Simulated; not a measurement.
## Molecular dynamics of In₈Sb₈H₃N

Input file:

```yaml
accuracy: low
crystal:
  lattice:
    - [9.380792, 0.0, 0.0]
    - [0.0, 6.633221, 0.0]
    - [0.0, 0.0, 20.035594]
  atoms:
    - { symbol: In, position: [0.0, 0.0, 0.0499112] }
    - { symbol: Sb, position: [0.99899358, 0.29230592, 0.1625993] }
    - { symbol: In, position: [0.74934388, 0.54741532, 0.17504292] }
    - { symbol: Sb, position: [0.25, 0.75, 0.0499112] }
    - { symbol: In, position: [0.24880502, 0.54741388, 0.1748284] }
    - { symbol: Sb, position: [0.75, 0.75, 0.0499112] }
    - { symbol: In, position: [0.5, 0.0, 0.0499112] }
    - { symbol: Sb, position: [0.49921012, 0.29319978, 0.16229077] }
    - { symbol: In, position: [0.49748161, 0.05751249, 0.28549785] }
    - { symbol: Sb, position: [0.49706565, 0.25696608, 0.41357112] }
    - { symbol: In, position: [0.24878698, 0.49620001, 0.3878068] }
    - { symbol: Sb, position: [0.7486828, 0.80411951, 0.28931586] }
    - { symbol: In, position: [0.74826536, 0.47386682, 0.37952338] }
    - { symbol: Sb, position: [0.24840672, 0.80257255, 0.28839732] }
    - { symbol: In, position: [0.99970988, 0.05843749, 0.28635791] }
    - { symbol: Sb, position: [-0.00026346, 0.25932143, 0.41443318] }
    - { symbol: "N", position: [0.25554764, 0.69750698, 0.48965769] }
    - { symbol: H, position: [0.32286657, 0.81889026, 0.48437818] }
    - { symbol: H, position: [0.15678166, 0.75355464, 0.50129728] }
    - { symbol: H, position: [0.28955542, 0.61261536, 0.52945145] }
basis:
  ecutwfc: 420.0
kpoints:
  mp_grid: { grid: [2, 3, 1] }
hamiltonian:
  xc: pbe
  pseudopotentials: { kind: paw, paw: { folder: soft_1 } }
scf:
  occupations: { method: fermi_dirac, width: 0.15 }
  lower_state_search: "off"
md:
  timestep: 0.5
  n_steps: 80
  ensemble: nve
  temperature: 2400.0
  initial_velocities: maxwell_boltzmann
  seed: 351896
  constraints: [{ sites: [0, 3, 5, 6] }]
```

Run as:

```bash
$ dft run input.yaml --threads 4 --pin off --max-ram 10240MiB --backend cpu --events-out ev --progress --plain --runs-dir out
```

It starts from a partly relaxed structure (largest force component 0.15 eV/Å).

Output, in part (step lines):

```
md step     0: t =     0.00 fs  T =  2400.0 K  F+E_penalty+E_count = -97091.44351736 eV  E_kin = 4.963584 eV  conserved = -97086.47993340 eV  (12 SCF iters)
md step     1: t =     0.50 fs  T =  2381.2 K  F+E_penalty+E_count = -97091.40384828 eV  E_kin = 4.924650 eV  conserved = -97086.47919840 eV  (8 SCF iters)
md step     2: t =     1.00 fs  T =  2332.2 K  F+E_penalty+E_count = -97091.30036868 eV  E_kin = 4.823359 eV  conserved = -97086.47700970 eV  (8 SCF iters)
md step     3: t =     1.50 fs  T =  2269.1 K  F+E_penalty+E_count = -97091.16714758 eV  E_kin = 4.692872 eV  conserved = -97086.47427564 eV  (7 SCF iters)
md step     4: t =     2.00 fs  T =  2211.5 K  F+E_penalty+E_count = -97091.04615071 eV  E_kin = 4.573819 eV  conserved = -97086.47233208 eV  (7 SCF iters)
md step     5: t =     2.50 fs  T =  2173.6 K  F+E_penalty+E_count = -97090.96732688 eV  E_kin = 4.495274 eV  conserved = -97086.47205255 eV  (6 SCF iters)
md step     6: t =     3.00 fs  T =  2157.8 K  F+E_penalty+E_count = -97090.93575788 eV  E_kin = 4.462641 eV  conserved = -97086.47311647 eV  (4 SCF iters)
md step     7: t =     3.50 fs  T =  2157.1 K  F+E_penalty+E_count = -97090.93579195 eV  E_kin = 4.461307 eV  conserved = -97086.47448447 eV  (4 SCF iters)
md step     8: t =     4.00 fs  T =  2161.5 K  F+E_penalty+E_count = -97090.94583469 eV  E_kin = 4.470405 eV  conserved = -97086.47542952 eV  (4 SCF iters)
md step     9: t =     4.50 fs  T =  2163.1 K  F+E_penalty+E_count = -97090.94956407 eV  E_kin = 4.473680 eV  conserved = -97086.47588391 eV  (4 SCF iters)
md step    10: t =     5.00 fs  T =  2157.5 K  F+E_penalty+E_count = -97090.93804019 eV  E_kin = 4.461968 eV  conserved = -97086.47607251 eV  (7 SCF iters)
md step    11: t =     5.50 fs  T =  2142.6 K  F+E_penalty+E_count = -97090.90723816 eV  E_kin = 4.431155 eV  conserved = -97086.47608365 eV  (5 SCF iters)
md step    12: t =     6.00 fs  T =  2118.4 K  F+E_penalty+E_count = -97090.85698645 eV  E_kin = 4.381243 eV  conserved = -97086.47574358 eV  (4 SCF iters)
md step    13: t =     6.50 fs  T =  2088.1 K  F+E_penalty+E_count = -97090.79334696 eV  E_kin = 4.318549 eV  conserved = -97086.47479750 eV  (4 SCF iters)
md step    14: t =     7.00 fs  T =  2059.1 K  F+E_penalty+E_count = -97090.73185159 eV  E_kin = 4.258573 eV  conserved = -97086.47327849 eV  (4 SCF iters)
md step    15: t =     7.50 fs  T =  2042.6 K  F+E_penalty+E_count = -97090.69616987 eV  E_kin = 4.224363 eV  conserved = -97086.47180712 eV  (4 SCF iters)
md step    16: t =     8.00 fs  T =  2048.7 K  F+E_penalty+E_count = -97090.70834631 eV  E_kin = 4.236958 eV  conserved = -97086.47138822 eV  (4 SCF iters)
md step    17: t =     8.50 fs  T =  2079.8 K  F+E_penalty+E_count = -97090.77409451 eV  E_kin = 4.301456 eV  conserved = -97086.47263830 eV  (4 SCF iters)
md step    18: t =     9.00 fs  T =  2127.0 K  F+E_penalty+E_count = -97090.87419155 eV  E_kin = 4.399026 eV  conserved = -97086.47516541 eV  (4 SCF iters)
md step    19: t =     9.50 fs  T =  2172.3 K  F+E_penalty+E_count = -97090.97049664 eV  E_kin = 4.492669 eV  conserved = -97086.47782800 eV  (5 SCF iters)
md step    20: t =    10.00 fs  T =  2196.9 K  F+E_penalty+E_count = -97091.02298145 eV  E_kin = 4.543463 eV  conserved = -97086.47951880 eV  (8 SCF iters)
md step    21: t =    10.50 fs  T =  2188.9 K  F+E_penalty+E_count = -97091.00671124 eV  E_kin = 4.527095 eV  conserved = -97086.47961673 eV  (5 SCF iters)
md step    22: t =    11.00 fs  T =  2148.6 K  F+E_penalty+E_count = -97090.92164814 eV  E_kin = 4.443620 eV  conserved = -97086.47802787 eV  (5 SCF iters)
md step    23: t =    11.50 fs  T =  2088.1 K  F+E_penalty+E_count = -97090.79377657 eV  E_kin = 4.318480 eV  conserved = -97086.47529648 eV  (4 SCF iters)
md step    24: t =    12.00 fs  T =  2027.5 K  F+E_penalty+E_count = -97090.66590744 eV  E_kin = 4.193189 eV  conserved = -97086.47271817 eV  (5 SCF iters)
md step    25: t =    12.50 fs  T =  1985.3 K  F+E_penalty+E_count = -97090.57770450 eV  E_kin = 4.105989 eV  conserved = -97086.47171564 eV  (4 SCF iters)
md step    26: t =    13.00 fs  T =  1969.0 K  F+E_penalty+E_count = -97090.54482513 eV  E_kin = 4.072205 eV  conserved = -97086.47262005 eV  (4 SCF iters)
md step    27: t =    13.50 fs  T =  1972.5 K  F+E_penalty+E_count = -97090.55396500 eV  E_kin = 4.079518 eV  conserved = -97086.47444663 eV  (5 SCF iters)
md step    28: t =    14.00 fs  T =  1982.8 K  F+E_penalty+E_count = -97090.57674443 eV  E_kin = 4.100701 eV  conserved = -97086.47604321 eV  (5 SCF iters)
md step    29: t =    14.50 fs  T =  1987.2 K  F+E_penalty+E_count = -97090.58691747 eV  E_kin = 4.109930 eV  conserved = -97086.47698785 eV  (4 SCF iters)
md step    30: t =    15.00 fs  T =  1977.8 K  F+E_penalty+E_count = -97090.56788434 eV  E_kin = 4.090469 eV  conserved = -97086.47741556 eV  (8 SCF iters)
md step    31: t =    15.50 fs  T =  1950.8 K  F+E_penalty+E_count = -97090.51199154 eV  E_kin = 4.034554 eV  conserved = -97086.47743754 eV  (5 SCF iters)
md step    32: t =    16.00 fs  T =  1906.3 K  F+E_penalty+E_count = -97090.41948445 eV  E_kin = 3.942629 eV  conserved = -97086.47685571 eV  (4 SCF iters)
md step    33: t =    16.50 fs  T =  1849.9 K  F+E_penalty+E_count = -97090.30126969 eV  E_kin = 3.825914 eV  conserved = -97086.47535565 eV  (4 SCF iters)
md step    34: t =    17.00 fs  T =  1793.7 K  F+E_penalty+E_count = -97090.18270266 eV  E_kin = 3.709658 eV  conserved = -97086.47304428 eV  (4 SCF iters)
md step    35: t =    17.50 fs  T =  1755.0 K  F+E_penalty+E_count = -97090.10058629 eV  E_kin = 3.629680 eV  conserved = -97086.47090598 eV  (4 SCF iters)
md step    36: t =    18.00 fs  T =  1749.0 K  F+E_penalty+E_count = -97090.08755641 eV  E_kin = 3.617111 eV  conserved = -97086.47044576 eV  (4 SCF iters)
md step    37: t =    18.50 fs  T =  1778.2 K  F+E_penalty+E_count = -97090.14998783 eV  E_kin = 3.677575 eV  conserved = -97086.47241298 eV  (4 SCF iters)
md step    38: t =    19.00 fs  T =  1828.5 K  F+E_penalty+E_count = -97090.25756712 eV  E_kin = 3.781638 eV  conserved = -97086.47592877 eV  (4 SCF iters)
md step    39: t =    19.50 fs  T =  1874.8 K  F+E_penalty+E_count = -97090.35647908 eV  E_kin = 3.877341 eV  conserved = -97086.47913837 eV  (4 SCF iters)
md step    40: t =    20.00 fs  T =  1893.8 K  F+E_penalty+E_count = -97090.39718981 eV  E_kin = 3.916684 eV  conserved = -97086.48050589 eV  (7 SCF iters)
md step    41: t =    20.50 fs  T =  1875.5 K  F+E_penalty+E_count = -97090.35826415 eV  E_kin = 3.878823 eV  conserved = -97086.47944081 eV  (5 SCF iters)
md step    42: t =    21.00 fs  T =  1827.3 K  F+E_penalty+E_count = -97090.25562548 eV  E_kin = 3.779173 eV  conserved = -97086.47645266 eV  (5 SCF iters)
md step    43: t =    21.50 fs  T =  1770.2 K  F+E_penalty+E_count = -97090.13416992 eV  E_kin = 3.660963 eV  conserved = -97086.47320655 eV  (5 SCF iters)
md step    44: t =    22.00 fs  T =  1726.5 K  F+E_penalty+E_count = -97090.04238934 eV  E_kin = 3.570684 eV  conserved = -97086.47170540 eV  (5 SCF iters)
md step    45: t =    22.50 fs  T =  1707.1 K  F+E_penalty+E_count = -97090.00319107 eV  E_kin = 3.530631 eV  conserved = -97086.47255985 eV  (5 SCF iters)
md step    46: t =    23.00 fs  T =  1706.9 K  F+E_penalty+E_count = -97090.00474403 eV  E_kin = 3.530223 eV  conserved = -97086.47452104 eV  (5 SCF iters)
md step    47: t =    23.50 fs  T =  1712.4 K  F+E_penalty+E_count = -97090.01749639 eV  E_kin = 3.541435 eV  conserved = -97086.47606113 eV  (6 SCF iters)
md step    48: t =    24.00 fs  T =  1711.5 K  F+E_penalty+E_count = -97090.01638968 eV  E_kin = 3.539711 eV  conserved = -97086.47667835 eV  (4 SCF iters)
md step    49: t =    24.50 fs  T =  1698.6 K  F+E_penalty+E_count = -97089.98957222 eV  E_kin = 3.512879 eV  conserved = -97086.47669297 eV  (4 SCF iters)
md step    50: t =    25.00 fs  T =  1672.3 K  F+E_penalty+E_count = -97089.93499845 eV  E_kin = 3.458491 eV  conserved = -97086.47650771 eV  (7 SCF iters)
md step    51: t =    25.50 fs  T =  1633.7 K  F+E_penalty+E_count = -97089.85504948 eV  E_kin = 3.378848 eV  conserved = -97086.47620118 eV  (5 SCF iters)
md step    52: t =    26.00 fs  T =  1585.9 K  F+E_penalty+E_count = -97089.75534068 eV  E_kin = 3.279792 eV  conserved = -97086.47554916 eV  (4 SCF iters)
md step    53: t =    26.50 fs  T =  1534.4 K  F+E_penalty+E_count = -97089.64765148 eV  E_kin = 3.173340 eV  conserved = -97086.47431117 eV  (4 SCF iters)
md step    54: t =    27.00 fs  T =  1489.3 K  F+E_penalty+E_count = -97089.55276895 eV  E_kin = 3.080149 eV  conserved = -97086.47262019 eV  (4 SCF iters)
md step    55: t =    27.50 fs  T =  1463.3 K  F+E_penalty+E_count = -97089.49752339 eV  E_kin = 3.026298 eV  conserved = -97086.47122545 eV  (4 SCF iters)
md step    56: t =    28.00 fs  T =  1465.9 K  F+E_penalty+E_count = -97089.50300588 eV  E_kin = 3.031813 eV  conserved = -97086.47119299 eV  (4 SCF iters)
md step    57: t =    28.50 fs  T =  1497.0 K  F+E_penalty+E_count = -97089.56897829 eV  E_kin = 3.095943 eV  conserved = -97086.47303533 eV  (4 SCF iters)
md step    58: t =    29.00 fs  T =  1542.9 K  F+E_penalty+E_count = -97089.66701464 eV  E_kin = 3.190927 eV  conserved = -97086.47608814 eV  (5 SCF iters)
md step    59: t =    29.50 fs  T =  1582.0 K  F+E_penalty+E_count = -97089.75078438 eV  E_kin = 3.271863 eV  conserved = -97086.47892116 eV  (5 SCF iters)
md step    60: t =    30.00 fs  T =  1594.4 K  F+E_penalty+E_count = -97089.77765472 eV  E_kin = 3.297418 eV  conserved = -97086.48023623 eV  (8 SCF iters)
md step    61: t =    30.50 fs  T =  1571.1 K  F+E_penalty+E_count = -97089.72870684 eV  E_kin = 3.249351 eV  conserved = -97086.47935535 eV  (5 SCF iters)
md step    62: t =    31.00 fs  T =  1519.5 K  F+E_penalty+E_count = -97089.61897724 eV  E_kin = 3.142484 eV  conserved = -97086.47649326 eV  (5 SCF iters)
md step    63: t =    31.50 fs  T =  1460.2 K  F+E_penalty+E_count = -97089.49311280 eV  E_kin = 3.020009 eV  conserved = -97086.47310369 eV  (5 SCF iters)
md step    64: t =    32.00 fs  T =  1417.4 K  F+E_penalty+E_count = -97089.40265362 eV  E_kin = 2.931309 eV  conserved = -97086.47134457 eV  (5 SCF iters)
md step    65: t =    32.50 fs  T =  1403.3 K  F+E_penalty+E_count = -97089.37449352 eV  E_kin = 2.902317 eV  conserved = -97086.47217699 eV  (4 SCF iters)
md step    66: t =    33.00 fs  T =  1413.1 K  F+E_penalty+E_count = -97089.39696260 eV  E_kin = 2.922541 eV  conserved = -97086.47442111 eV  (5 SCF iters)
md step    67: t =    33.50 fs  T =  1431.1 K  F+E_penalty+E_count = -97089.43599078 eV  E_kin = 2.959683 eV  conserved = -97086.47630739 eV  (5 SCF iters)
md step    68: t =    34.00 fs  T =  1442.7 K  F+E_penalty+E_count = -97089.46083772 eV  E_kin = 2.983707 eV  conserved = -97086.47713048 eV  (4 SCF iters)
md step    69: t =    34.50 fs  T =  1440.3 K  F+E_penalty+E_count = -97089.45598591 eV  E_kin = 2.978794 eV  conserved = -97086.47719217 eV  (4 SCF iters)
md step    70: t =    35.00 fs  T =  1422.2 K  F+E_penalty+E_count = -97089.41822560 eV  E_kin = 2.941244 eV  conserved = -97086.47698142 eV  (7 SCF iters)
md step    71: t =    35.50 fs  T =  1389.3 K  F+E_penalty+E_count = -97089.34999862 eV  E_kin = 2.873318 eV  conserved = -97086.47668104 eV  (5 SCF iters)
md step    72: t =    36.00 fs  T =  1344.4 K  F+E_penalty+E_count = -97089.25654126 eV  E_kin = 2.780398 eV  conserved = -97086.47614321 eV  (4 SCF iters)
md step    73: t =    36.50 fs  T =  1292.2 K  F+E_penalty+E_count = -97089.14764658 eV  E_kin = 2.672526 eV  conserved = -97086.47512064 eV  (4 SCF iters)
md step    74: t =    37.00 fs  T =  1241.3 K  F+E_penalty+E_count = -97089.04074462 eV  E_kin = 2.567148 eV  conserved = -97086.47359667 eV  (4 SCF iters)
md step    75: t =    37.50 fs  T =  1203.1 K  F+E_penalty+E_count = -97088.96034491 eV  E_kin = 2.488272 eV  conserved = -97086.47207258 eV  (4 SCF iters)
md step    76: t =    38.00 fs  T =  1188.7 K  F+E_penalty+E_count = -97088.92988510 eV  E_kin = 2.458377 eV  conserved = -97086.47150823 eV  (4 SCF iters)
md step    77: t =    38.50 fs  T =  1201.4 K  F+E_penalty+E_count = -97088.95745228 eV  E_kin = 2.484783 eV  conserved = -97086.47266926 eV  (4 SCF iters)
md step    78: t =    39.00 fs  T =  1232.8 K  F+E_penalty+E_count = -97089.02503869 eV  E_kin = 2.549724 eV  conserved = -97086.47531433 eV  (4 SCF iters)
md step    79: t =    39.50 fs  T =  1264.2 K  F+E_penalty+E_count = -97089.09265640 eV  E_kin = 2.614517 eV  conserved = -97086.47813982 eV  (4 SCF iters)
md step    80: t =    40.00 fs  T =  1275.8 K  F+E_penalty+E_count = -97089.11804157 eV  E_kin = 2.638490 eV  conserved = -97086.47955138 eV  (7 SCF iters)
```

All steps were run. The conserved energy stayed within 0.48 meV per atom of its start (net change 0.019 meV per atom), so the integration is sound. A run of 0.04 ps of so small a system gives no equilibrium averages. Limits of this set-up: thin slab, slab without dipole correction, no dispersion correction for a molecule that may bind weakly, a typed lattice constant that wasn't relaxed here, low accuracy level.

Mean squared displacements from the first frame to the last: In 0.05 Å², Sb 0.03 Å², N 1.17 Å², H 2.81 Å².

Last frame:

```xyz
20
Lattice="9.3808 0.0000 0.0000 0.0000 6.6332 0.0000 0.0000 0.0000 20.0356" Properties=species:S:1:pos:R:3
In 0.000 0.000 1.000
Sb 9.414 2.151 3.352
In 7.184 3.426 3.618
Sb 2.345 4.975 1.000
In 2.432 3.917 3.437
Sb 7.036 4.975 1.000
In 4.690 0.000 1.000
Sb 4.603 1.899 3.420
In 4.852 0.208 5.734
Sb 4.517 1.625 8.379
In 2.522 3.251 7.572
Sb 6.931 5.339 5.930
In 7.174 3.125 7.758
Sb 2.123 5.275 5.688
In 9.330 0.375 5.762
Sb 0.039 1.854 8.106
N 1.512 4.356 10.374
H 0.974 5.206 10.306
H 0.905 3.604 10.653
H 1.949 4.322 11.323
```

Run time: 24 min on 4 threads of Arm Neoverse V1 (shared host), peak memory 3.1 GiB.
